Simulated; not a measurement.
**Te2Au: one candidate structure**

Aim: relax Te2Au from this start, structure reported for this formula (C2/m, No. 12), and see where it ends.

Program: an electronic-structure code. Level of theory: DFT PBE, scalar-relativistic, plane waves, PAW. These are calculated values, not measurements.

### Step 1. The structure to begin with

Symmetry: C2/m, No. 12, monoclinic system. Conventional cell: a = 7.189 Å, b = 4.407 Å, c = 5.069 Å, α = 90.00°, β = 90.04°, γ = 90.00°. Around Te (site symmetry m) lie 3 Au at 2.67 to 2.97 Å. Around Au (site symmetry 2/m) lie 6 Te at 2.67 to 2.97 Å.

Coordinates:

```
Te Au
1.0
     3.59450   -2.20350    0.00000
     3.59450    2.20350    0.00000
    -0.00354    0.00000    5.06900
Te Au
2 1
Cartesian
  4.9464 0.0000 3.6101
  2.2391 0.0000 1.4589
  0.0000 0.0000 0.0000
```

### Step 2. Quick check of gap, pressure and forces

The input, input.yaml:

```yaml
crystal:
  lattice:
    - [3.5945, -2.2035, 0.0]
    - [3.5945, 2.2035, 0.0]
    - [-0.00354, 0.0, 5.069]
  atoms:
    - { symbol: Te, position: [0.6884, 0.6884, 0.7122] }
    - { symbol: Te, position: [0.3116, 0.3116, 0.2878] }
    - { symbol: Au, position: [0.0, 0.0, 0.0] }
basis:
  ecutwfc: 420
kpoints:
  mp_grid: { grid: [6, 6, 4] }
hamiltonian:
  xc: pbe
scf:
  occupations: { method: gaussian, width: 0.1 }
  lower_state_search: "off"
output:
  forces: true
  stress: true
  eigenvalues: true
```

Run with:

```bash
$ dft run input.yaml --threads 1 --pin off --max-ram 2560MiB --backend cpu --events-out ev --progress --plain --runs-dir out
```

The log of the run, cut to the lines that bear on the results:

```text
Warning: RAYON_NUM_THREADS=1 ignored (pool sized by the plan → 1); use --threads N
[...]
Pseudopotentials: kind: paw
Pseudopotential: Te, paw, valence charge 16, recommended cutoff 420 eV (normal), Te.paw
Pseudopotential: Au, paw, valence charge 19, recommended cutoff 420 eV (normal), Au.paw
Functional definition: PBE
[...]
Crystal: 3 atoms, lattice volume = 80.298 Å³
Basis set: ecut = 420 eV, 1551 PW (Γ), exchange–correlation on 60×60×72 points (8 copies of the dense FFT grid, shifted against one another)
Bands: 31, of which v1, the nominal top of the filled ones, is band 26 counted from 1 (25 counted from 0)
Symmetry: 4 space group operations
Space group: C2/m (ITA 12), of the structure as read, at distance tolerance 4.3e-5 Å
k-points: 47 of 144
[...]
SCF iter   1: F=—  HF=-27109.403538 eV  |F-HF|=—  |Δ(HF+E_count)|=         —  Δρ=1.99e-3  dr2=3.29e-3  ethr=1.77e-3  ⟨swp⟩=6.7  Hψ=6308  notcnv=0
[...]
SCF iter   6: F=-27109.403595 eV  HF=-27109.403595 eV  |F-HF|=1.65e-8  |Δ(HF+E_count)|=   1.68e-7  Δρ=6.26e-6  dr2=3.59e-8  ethr=1.96e-10  ⟨swp⟩=9.2  Hψ=6644  notcnv=0
[...]
SCF converged after 6 iterations
Free energy (F): -27109.403595 eV
[...]
E sigma→0 (E₀):  -27109.396669 eV
Entropy (-TS):   -0.013854 eV (-4.618 meV/atom)
Fermi energy:    12.111583 eV
[...]
--- Forces (eV/Å), atoms counted from 1 ---
  atom   1  Te    -0.24884907     0.00000000    -0.24875050
  atom   2  Te     0.24884907    -0.00000000     0.24875050
  atom   3  Au     0.00000000     0.00000000     0.00000000
[...]
--- Stress (GPa, compression-positive) ---
        3.545795      -0.000000       1.637269
       -0.000000      -0.466259      -0.000000
        1.637271      -0.000000       1.600794
  P = ⅓ Tr σ = 1.5601 GPa (15.601 kbar)
--- Band table (eV; the first three rows and the last of 47) ---
[...]
```

Run time: 3.5 s. Hardware: 1 thread of INTEL XEON PLATINUM 8581C at 2.10GHz (Emerald Rapids), shared host; peak memory 0.43 GiB.

From the probe: pressure 1.6 GPa, largest force 0.35 eV/Å, gap on this mesh none (metal). The gap decides the next run's mesh: 12×12×10 points.

### Step 3. Full relaxation

input.yaml: that of step 2 with these lines changed.

```diff
@@ -12,3 +12,3 @@
 kpoints:
-  mp_grid: { grid: [6, 6, 4] }
+  mp_grid: { grid: [12, 12, 10] }
 hamiltonian:
@@ -17,3 +17,2 @@
   occupations: { method: gaussian, width: 0.1 }
-  lower_state_search: "off"
 output:
@@ -22 +21,6 @@
   eigenvalues: true
+relax:
+  adjacent_minimum: "off"
+  f_tol: 0.01
+  max_steps: 80
+  cell: { stress_tol: 0.05 }
```

Run with:

```bash
$ dft run input.yaml --threads 1 --pin off --max-ram 2560MiB --backend cpu --events-out ev --progress --plain --runs-dir out
```

The log of the run:

```text
Warning: RAYON_NUM_THREADS=1 ignored (pool sized by the plan → 1); use --threads N
Engine: dft, x86_64-unknown-linux-gnu
[... 4 set-up lines as earlier in the session ...]
  parameter kappa = 0.804
  parameter beta = 0.06672455060314922
  exchange = pbe_x(kappa = kappa, mu = beta*pi^2/3)
  correlation = pbe_c(beta = beta)
Crystal: 3 atoms, lattice volume = 80.298 Å³
Basis set: ecut = 420 eV, 1551 PW (Γ), exchange–correlation on 60×60×72 points (8 copies of the dense FFT grid, shifted against one another)
Bands: 31, of which v1, the nominal top of the filled ones, is band 26 counted from 1 (25 counted from 0)
[... 2 set-up lines as earlier in the session ...]
k-points: 398 of 1440
Non-local potential: Te, projectors of the file, l = 0: 2, l = 1: 2, l = 2: 2, l = 3: 2
Non-local potential: Au, projectors of the file, l = 0: 3, l = 1: 2, l = 2: 2, l = 3: 1
PAW form: soft (Blöchl's): semilocal exchange-correlation on the pseudo side does not see the compensation charge
PAW one-centre angular grid: Te, 590 points (default); XC on 64 Gauss nodes
PAW one-centre angular grid: Au, 590 points (default); XC on 64 Gauss nodes
Initial density: superposition of atomic densities (neutral atoms: chi_scale 0, normalization atom), corrected by the library's trained network
Initial wavefunctions: pseudopotential atomic-orbital guess
Functional: x = pbe(κ = 0.804, μ = 0.2195149727645171), c = pbe(β = 0.06672455060314922)
SCF iter   1: F=—  HF=-27109.418512 eV  |F-HF|=—  |Δ(HF+E_count)|=         —  Δρ=1.61e-3  dr2=1.69e-3  ethr=1.77e-3  ⟨swp⟩=6.7  Hψ=53505  notcnv=0
preconditioner: auto → LDOS  [metal: Δε(μ)=0.009 eV  Ē_g=9.286 eV  σ=0.100 eV  W_gap=0.05  n_scr=22 (ndim 8)  ℏωp=19.9 eV  f_vac=0.014  D(μ)=1.38/eV (n_scr^D=8)  β→1.0]
SCF iter   2: F=—  HF=-27109.419169 eV  |F-HF|=—  |Δ(HF+E_count)|=   6.57e-4  Δρ=6.86e-4  dr2=4.27e-4  ethr=3.32e-6  ⟨swp⟩=2.8  Hψ=26381  notcnv=0
SCF iter   3: F=—  HF=-27109.419059 eV  |F-HF|=—  |Δ(HF+E_count)|=   1.09e-4  Δρ=2.15e-4  dr2=3.81e-5  ethr=8.37e-7  ⟨swp⟩=2.0  Hψ=21043  notcnv=0
SCF iter   4: F=—  HF=-27109.419061 eV  |F-HF|=—  |Δ(HF+E_count)|=   1.61e-6  Δρ=5.74e-5  dr2=2.27e-6  ethr=7.47e-8  ⟨swp⟩=2.0  Hψ=20559  notcnv=0
SCF iter   5: F=—  HF=-27109.419061 eV  |F-HF|=—  |Δ(HF+E_count)|=   5.35e-7  Δρ=1.31e-5  dr2=1.13e-7  ethr=4.45e-9  ⟨swp⟩=2.0  Hψ=20548  notcnv=0
SCF iter   6: F=-27109.419061 eV  HF=-27109.419062 eV  |F-HF|=1.15e-8  |Δ(HF+E_count)|=   4.09e-8  Δρ=4.44e-6  dr2=1.99e-8  ethr=1.96e-10  ⟨swp⟩=8.7  Hψ=56143  notcnv=0
SCF 1 converged in 6 iterations: F = -27109.419061 eV  dr2 = 1.99e-8
relax step   1: F+E_penalty+E_count = -27109.41906150 eV  Δ(F+E_penalty+E_count) = +0.000e0 eV  max|allowed force component| = 2.199e-1 eV/Å  Δτ_max = 0.0000 Å  P = +1.503 GPa  Ω = 80.298 Å³  (6 SCF iters, dr2 threshold 1.00e-7 eV, accepted)
Crystal: 3 atoms, lattice volume = 82.903 Å³
Basis set: ecut = 420 eV, 1611 PW (Γ), exchange–correlation on 60×60×72 points (8 copies of the dense FFT grid, shifted against one another)
Initial density: handed on by an earlier stage of this run
Initial wavefunctions: those handed on with the density
iter 1 solved again at ethr=5.87e-5 eV; its pass at ethr=3.10e-3 eV (dr2=3.00e-2 eV) is discarded
SCF iter   1: F=—  HF=-27109.451093 eV  |F-HF|=—  |Δ(HF+E_count)|=         —  Δρ=4.67e-3  dr2=3.02e-2  ethr=5.87e-5  ⟨swp⟩=2.0  Hψ=67183  notcnv=0
preconditioner: auto → LDOS  [metal: Δε(μ)=0.008 eV  Ē_g=9.120 eV  σ=0.100 eV  W_gap=0.05  n_scr=22 (ndim 8)  ℏωp=19.6 eV  f_vac=0.016  D(μ)=1.35/eV (n_scr^D=8)  β→1.0]
SCF iter   2: F=—  HF=-27109.446640 eV  |F-HF|=—  |Δ(HF+E_count)|=   4.45e-3  Δρ=2.94e-3  dr2=8.52e-3  ethr=5.87e-5  ⟨swp⟩=2.1  Hψ=17318  notcnv=0
SCF iter   3: F=—  HF=-27109.444717 eV  |F-HF|=—  |Δ(HF+E_count)|=   1.92e-3  Δρ=5.75e-4  dr2=2.99e-4  ethr=1.67e-5  ⟨swp⟩=2.3  Hψ=21957  notcnv=0
SCF iter   4: F=—  HF=-27109.444658 eV  |F-HF|=—  |Δ(HF+E_count)|=   5.93e-5  Δρ=7.75e-5  dr2=5.13e-6  ethr=5.86e-7  ⟨swp⟩=3.0  Hψ=23991  notcnv=0
SCF iter   5: F=—  HF=-27109.444659 eV  |F-HF|=—  |Δ(HF+E_count)|=   1.21e-6  Δρ=2.66e-5  dr2=6.59e-7  ethr=5.88e-10  ⟨swp⟩=9.0  Hψ=63310  notcnv=0
SCF iter   6: F=-27109.444659 eV  HF=-27109.444659 eV  |F-HF|=7.44e-9  |Δ(HF+E_count)|=   7.09e-8  Δρ=5.36e-6  dr2=2.05e-8  ethr=5.88e-10  ⟨swp⟩=6.0  Hψ=47610  notcnv=0
SCF 2 converged in 6 iterations: F = -27109.444659 eV  dr2 = 2.05e-8
relax step   2: F+E_penalty+E_count = -27109.44465902 eV  Δ(F+E_penalty+E_count) = -2.560e-2 eV  max|allowed force component| = 1.392e-1 eV/Å  Δτ_max = 0.0384 Å  P = -0.972 GPa  Ω = 82.903 Å³  energy of the carried Pulay correction = -5.683e-4 eV  (6 SCF iters, dr2 threshold 3.00e-7 eV, accepted)
Crystal: 3 atoms, lattice volume = 81.886 Å³
Basis set: ecut = 420 eV, 1603 PW (Γ), exchange–correlation on 60×60×72 points (8 copies of the dense FFT grid, shifted against one another)
iter 1 solved again at ethr=1.10e-5 eV; its pass at ethr=3.10e-3 eV (dr2=5.62e-3 eV) is discarded
SCF iter   1: F=—  HF=-27109.455312 eV  |F-HF|=—  |Δ(HF+E_count)|=         —  Δρ=1.87e-3  dr2=5.12e-3  ethr=1.10e-5  ⟨swp⟩=1.6  Hψ=63452  notcnv=0
preconditioner: auto → LDOS  [metal: Δε(μ)=0.011 eV  Ē_g=9.138 eV  σ=0.100 eV  W_gap=0.06  n_scr=22 (ndim 8)  ℏωp=19.7 eV  f_vac=0.014  D(μ)=1.47/eV (n_scr^D=8)  β→1.0]
SCF iter   2: F=—  HF=-27109.454432 eV  |F-HF|=—  |Δ(HF+E_count)|=   8.80e-4  Δρ=1.07e-3  dr2=9.48e-4  ethr=1.00e-5  ⟨swp⟩=2.0  Hψ=16429  notcnv=0
SCF iter   3: F=—  HF=-27109.454216 eV  |F-HF|=—  |Δ(HF+E_count)|=   2.16e-4  Δρ=2.68e-4  dr2=6.14e-5  ethr=1.86e-6  ⟨swp⟩=2.0  Hψ=22099  notcnv=0
SCF iter   4: F=—  HF=-27109.454218 eV  |F-HF|=—  |Δ(HF+E_count)|=   2.26e-6  Δρ=4.23e-5  dr2=1.57e-6  ethr=1.20e-7  ⟨swp⟩=2.0  Hψ=19310  notcnv=0
SCF iter   5: F=-27109.454218 eV  HF=-27109.454218 eV  |F-HF|=3.60e-8  |Δ(HF+E_count)|=   6.69e-8  Δρ=1.20e-5  dr2=1.13e-7  ethr=5.88e-10  ⟨swp⟩=7.3  Hψ=55602  notcnv=0
SCF 3 converged in 5 iterations: F = -27109.454218 eV  dr2 = 1.13e-7
relax step   3: F+E_penalty+E_count = -27109.45421771 eV  Δ(F+E_penalty+E_count) = -9.559e-3 eV  max|allowed force component| = 3.868e-2 eV/Å  Δτ_max = 0.0204 Å  P = -0.283 GPa  Ω = 81.886 Å³  energy of the carried Pulay correction = -3.487e-4 eV  (5 SCF iters, dr2 threshold 3.00e-7 eV, accepted)
[... 11 lines left out ...]
relax step   4: F+E_penalty+E_count = -27109.45701371 eV  Δ(F+E_penalty+E_count) = -2.796e-3 eV  max|allowed force component| = 4.248e-2 eV/Å  Δτ_max = 0.0435 Å  P = -0.512 GPa  Ω = 81.492 Å³  energy of the carried Pulay correction = -2.628e-4 eV  (6 SCF iters, dr2 threshold 3.00e-7 eV, accepted)
[... 10 lines left out ...]
relax step   5: F+E_penalty+E_count = -27109.45992737 eV  Δ(F+E_penalty+E_count) = -2.914e-3 eV  max|allowed force component| = 1.599e-2 eV/Å  Δτ_max = 0.0247 Å  P = +0.161 GPa  Ω = 80.421 Å³  energy of the carried Pulay correction = -2.738e-5 eV  (5 SCF iters, dr2 threshold 3.00e-7 eV, accepted)
[... 10 lines left out ...]
relax step   6: F+E_penalty+E_count = -27109.46046964 eV  Δ(F+E_penalty+E_count) = -5.423e-4 eV  max|allowed force component| = 2.750e-2 eV/Å  Δτ_max = 0.0253 Å  P = -0.118 GPa  Ω = 80.588 Å³  energy of the carried Pulay correction = -6.430e-5 eV  (5 SCF iters, dr2 threshold 3.00e-7 eV, accepted)
[... 9 lines left out ...]
relax step   7: F+E_penalty+E_count = -27109.46080090 eV  Δ(F+E_penalty+E_count) = -3.313e-4 eV  max|allowed force component| = 5.293e-3 eV/Å  Δτ_max = 0.0052 Å  P = +0.008 GPa  Ω = 80.363 Å³  energy of the carried Pulay correction = -1.452e-5 eV  (4 SCF iters, dr2 threshold 1.27e-7 eV, accepted)
[... 9 lines left out ...]
relax step   8: F+E_penalty+E_count = -27109.46079981 eV  Δ(F+E_penalty+E_count) = +1.095e-6 eV  max|allowed force component| = 1.027e-2 eV/Å  Δτ_max = 0.0033 Å  P = +0.028 GPa  Ω = 80.381 Å³  energy of the carried Pulay correction = -1.838e-5 eV  (5 SCF iters, dr2 threshold 8.05e-9 eV, accepted)
[... 9 lines left out ...]
relax step   9: F+E_penalty+E_count = -27109.46081274 eV  Δ(F+E_penalty+E_count) = -1.293e-5 eV  max|allowed force component| = 1.929e-3 eV/Å  Δτ_max = 0.0016 Å  P = -0.013 GPa  Ω = 80.413 Å³  energy of the carried Pulay correction = -2.544e-5 eV  (5 SCF iters, dr2 threshold 7.89e-9 eV, accepted)
Initial wavefunctions: pseudopotential atomic-orbital guess (no wavefunctions were taken with the density)
iter 1 solved again at ethr=9.08e-8 eV; its pass at ethr=3.10e-3 eV (dr2=4.63e-5 eV) is discarded
SCF iter   1: F=—  HF=-27109.460059 eV  |F-HF|=—  |Δ(HF+E_count)|=         —  Δρ=2.88e-4  dr2=1.78e-6  ethr=9.08e-8  ⟨swp⟩=4.0  Hψ=85021  notcnv=0
preconditioner: auto → LDOS  [metal: Δε(μ)=0.006 eV  Ē_g=9.240 eV  σ=0.100 eV  W_gap=0.03  n_scr=22 (ndim 8)  ℏωp=19.9 eV  f_vac=0.012  D(μ)=1.53/eV (n_scr^D=8)  β→1.0]
SCF iter   2: F=—  HF=-27109.460863 eV  |F-HF|=—  |Δ(HF+E_count)|=   8.05e-4  Δρ=9.61e-6  dr2=3.79e-8  ethr=3.49e-9  ⟨swp⟩=2.0  Hψ=17735  notcnv=0
SCF iter   3: F=—  HF=-27109.460863 eV  |F-HF|=—  |Δ(HF+E_count)|=   7.45e-9  Δρ=2.21e-6  dr2=2.82e-9  ethr=7.43e-11  ⟨swp⟩=2.0  Hψ=22471  notcnv=0
SCF iter   4: F=—  HF=-27109.460863 eV  |F-HF|=—  |Δ(HF+E_count)|=  3.71e-10  Δρ=4.43e-7  dr2=1.80e-10  ethr=5.53e-12  ⟨swp⟩=2.0  Hψ=22119  notcnv=0
SCF iter   5: F=—  HF=-27109.460863 eV  |F-HF|=—  |Δ(HF+E_count)|=  5.09e-11  Δρ=3.28e-7  dr2=1.14e-10  ethr=1.00e-12  ⟨swp⟩=8.2  Hψ=69582  notcnv=0
SCF iter   6: F=-27109.460863 eV  HF=-27109.460863 eV  |F-HF|=0.00e0  |Δ(HF+E_count)|=  3.64e-11  Δρ=3.37e-8  dr2=9.71e-13  ethr=1.00e-12  ⟨swp⟩=5.1  Hψ=61512  notcnv=0
SCF 10 converged in 6 iterations: F = -27109.460863 eV  dr2 = 9.71e-13
relax step  10: F+E_penalty+E_count = -27109.46086341 eV  Δ(F+E_penalty+E_count) = -5.067e-5 eV  max|allowed force component| = 1.854e-3 eV/Å  Δτ_max = 0.0000 Å  P = -0.015 GPa  Ω = 80.413 Å³  stress off target by 3.17e-2 GPa  SCF on the basis re-selected at this cell (its energy is not comparable with the rows above)  (6 SCF iters)
basis re-selected at this cell: Δ(F+E_penalty+E_count) = -5.067e-5 eV, ΔP = -0.002 GPa vs the last step (what re-selecting the basis moved, of the pressure what is left beyond the Pulay correction that the steps carried, after the strain that the cell walked since its last selection, with what the two solves' SCF thresholds leave and, on support functions, any second-order correction that the steps lacked; it is no measure of the basis error at this ecutwfc). This SCF's stress stands 3.17e-2 GPa from its target on what of the cell is left free (relax.cell.stress_tol is 5.00e-2 GPa) and its largest allowed force component is 1.85e-3 eV/Å (relax.f_tol is 1.00e-2 eV/Å): within both
SCF converged after 6 iterations
Free energy (F): -27109.460863 eV
Harris-Foulkes:  -27109.460863 eV  (|F-HF|=0.00e0)
Internal energy: -27109.453201 eV  (E = F + TS)
E sigma→0 (E₀):  -27109.457032 eV
Entropy (-TS):   -0.007662 eV (-2.554 meV/atom)
Fermi energy:    12.025448 eV
--- Per-component energies (eV) ---
  E_band       = -806.120424
  E_kinetic    = 964.101001
  E_local      = -4697.705331  (includes V_loc(G=0)·N_el)
  E_nonlocal   = -547.942409
  E_hartree    = 2539.436442
  E_xc         = -476.343379
  E_vxc        = -483.173247  (∫ρ·V_xc dr)
  E_paw        = -19030.473484  (= ΣΔE_a)
  E_vpaw       = -1120.274404  (= ΣTr[D̂ρ^β])
  E_aug_tail   = 0.001054  (compensation charges beyond the density's cutoff)
  E_ewald      = -5860.527095
  E_smearing   = -0.007662  (= −TS)
  E_closure    = -0.000000  (closes the sum)
  Σ components = -27109.460863   (vs F -27109.460863, Δ=0.00e0)
--- Forces (eV/Å), atoms counted from 1 ---
  atom   1  Te     0.00034964    -0.00000000     0.00185411
  atom   2  Te    -0.00034964     0.00000000    -0.00185411
  atom   3  Au     0.00000000     0.00000000    -0.00000000
  max |Σ_I F_I| component: 1.26e-29 eV/Å
--- Stress (GPa, compression-positive) ---
       -0.028144      -0.000000      -0.008412
       -0.000000      -0.003935       0.000000
       -0.008412       0.000000      -0.011880
  P = ⅓ Tr σ = -0.0147 GPa (-0.147 kbar)
--- Band table (eV; the first three rows and the last of 398) ---
  k-point 0: bands = ["-93.8754", "-45.3640", "-45.2879", "-45.2611", "-25.2843", "-25.2741", "-25.2646", "-25.2570", "-25.2524", "-25.2468", "-25.2399", "-25.2375", "-25.2356", "-25.2269", "-1.2224", "1.9787", "5.8708", "6.4939", "6.5824", "7.6455", "7.6625", "8.4841", "11.3141", "11.4273", "11.9397", "11.9659", "13.0250", "14.7448", "15.3202", "17.5921", "18.3150"]
  k-point 1: bands = ["-93.8754", "-45.3640", "-45.2879", "-45.2611", "-25.2840", "-25.2741", "-25.2645", "-25.2570", "-25.2526", "-25.2472", "-25.2398", "-25.2375", "-25.2354", "-25.2269", "-1.1759", "1.8247", "6.0396", "6.5009", "6.5943", "7.6433", "7.6593", "8.5152", "11.1937", "11.2197", "12.1134", "12.1737", "12.8117", "14.7070", "15.5930", "17.5169", "18.1678"]
  k-point 2: bands = ["-93.8754", "-45.3640", "-45.2879", "-45.2611", "-25.2834", "-25.2741", "-25.2643", "-25.2569", "-25.2533", "-25.2484", "-25.2394", "-25.2375", "-25.2349", "-25.2270", "-1.0382", "1.4419", "6.4235", "6.5449", "6.6261", "7.6386", "7.6513", "8.6226", "10.9112", "10.9847", "12.1245", "12.5463", "12.5578", "14.8578", "16.0490", "17.3309", "17.7962"]
  k-point 397: bands = ["-93.8754", "-45.3647", "-45.2881", "-45.2612", "-25.2818", "-25.2722", "-25.2647", "-25.2575", "-25.2486", "-25.2470", "-25.2380", "-25.2355", "-25.2347", "-25.2346", "0.2886", "1.1437", "5.7704", "6.7641", "6.7940", "7.2816", "7.7951", "7.8213", "8.0457", "10.4761", "10.9857", "11.1752", "12.1581", "16.0346", "17.0343", "18.7351", "20.2051"]
--- Relaxed structure (9 steps of the walk, 9 accepted, 1 SCFs on fresh bases) ---
  F+E_penalty+E_count = -27109.46086341 eV   max|allowed force component| = 1.854e-3 eV/Å   (the final SCF, on the basis selected at the relaxed cell)
  cell:  # Å, volume = 80.4127 Å³
    - [3.6593353225822645, -2.116376373680369, 0.0008103265657928573]
    - [3.6593353225822645, 2.116376373680369, 0.0008103265657928337]
    - [-0.0024611216246869616, -2.7217546203483337e-17, 5.191576930939948]
  atoms:
    - { symbol: Te, position: [0.6780017646939674, 0.6780017646939674, 0.7110395030156396] }
    - { symbol: Te, position: [0.3219982353060327, 0.3219982353060327, 0.28896049698436005] }
    - { symbol: Au, position: [-1.404305177267459e-23, -1.404305177267459e-23, -2.8518502597106675e-20] }
```

Wall time 5.3 min (1 thread of INTEL XEON PLATINUM 8581C at 2.10GHz (Emerald Rapids), shared host); peak memory 0.95 GiB.

Step by step:

```
step  E - E(step 1) (eV/cell)  largest force component (eV/Å)  pressure (GPa)  volume (Å³)
   1                   0.0000                          0.2199            1.50        80.30
   2                  -0.0256                          0.1392           -0.97        82.90
   3                  -0.0352                          0.0387           -0.28        81.89
   4                  -0.0380                          0.0425           -0.51        81.49
   5                  -0.0409                          0.0160            0.16        80.42
   6                  -0.0414                          0.0275           -0.12        80.59
   7                  -0.0417                          0.0053            0.01        80.36
   8                  -0.0417                          0.0103            0.03        80.38
   9                  -0.0418                          0.0019           -0.01        80.41
  10                  -0.0418                          0.0019           -0.01        80.41
```

Step 1 is the start. Step 10 repeats the geometry before it on a plane-wave basis chosen anew for that cell, so its energy need not be comparable with the rows above.

Lengths and angles in the start's conventional setting:

|  | before | after | change |
| --- | --- | --- | --- |
| a (Å) | 7.189 | 7.319 | +1.8 % |
| b (Å) | 4.407 | 4.233 | -4.0 % |
| c (Å) | 5.069 | 5.192 | +2.4 % |
| β (°) | 90.04 | 90.01 | 0.0 % |
| volume (Å³/atom) | 26.77 | 26.80 | +0.1 % |
| shortest distance (Å) | 2.672 | 2.793 | +4.5 % |
| space group (0.01 Å) | C2/m | C2/m | same |

The run keeps the 4 symmetry operations of the start, so it could not have lowered the symmetry.

(Part 1 of 2 ends here.)
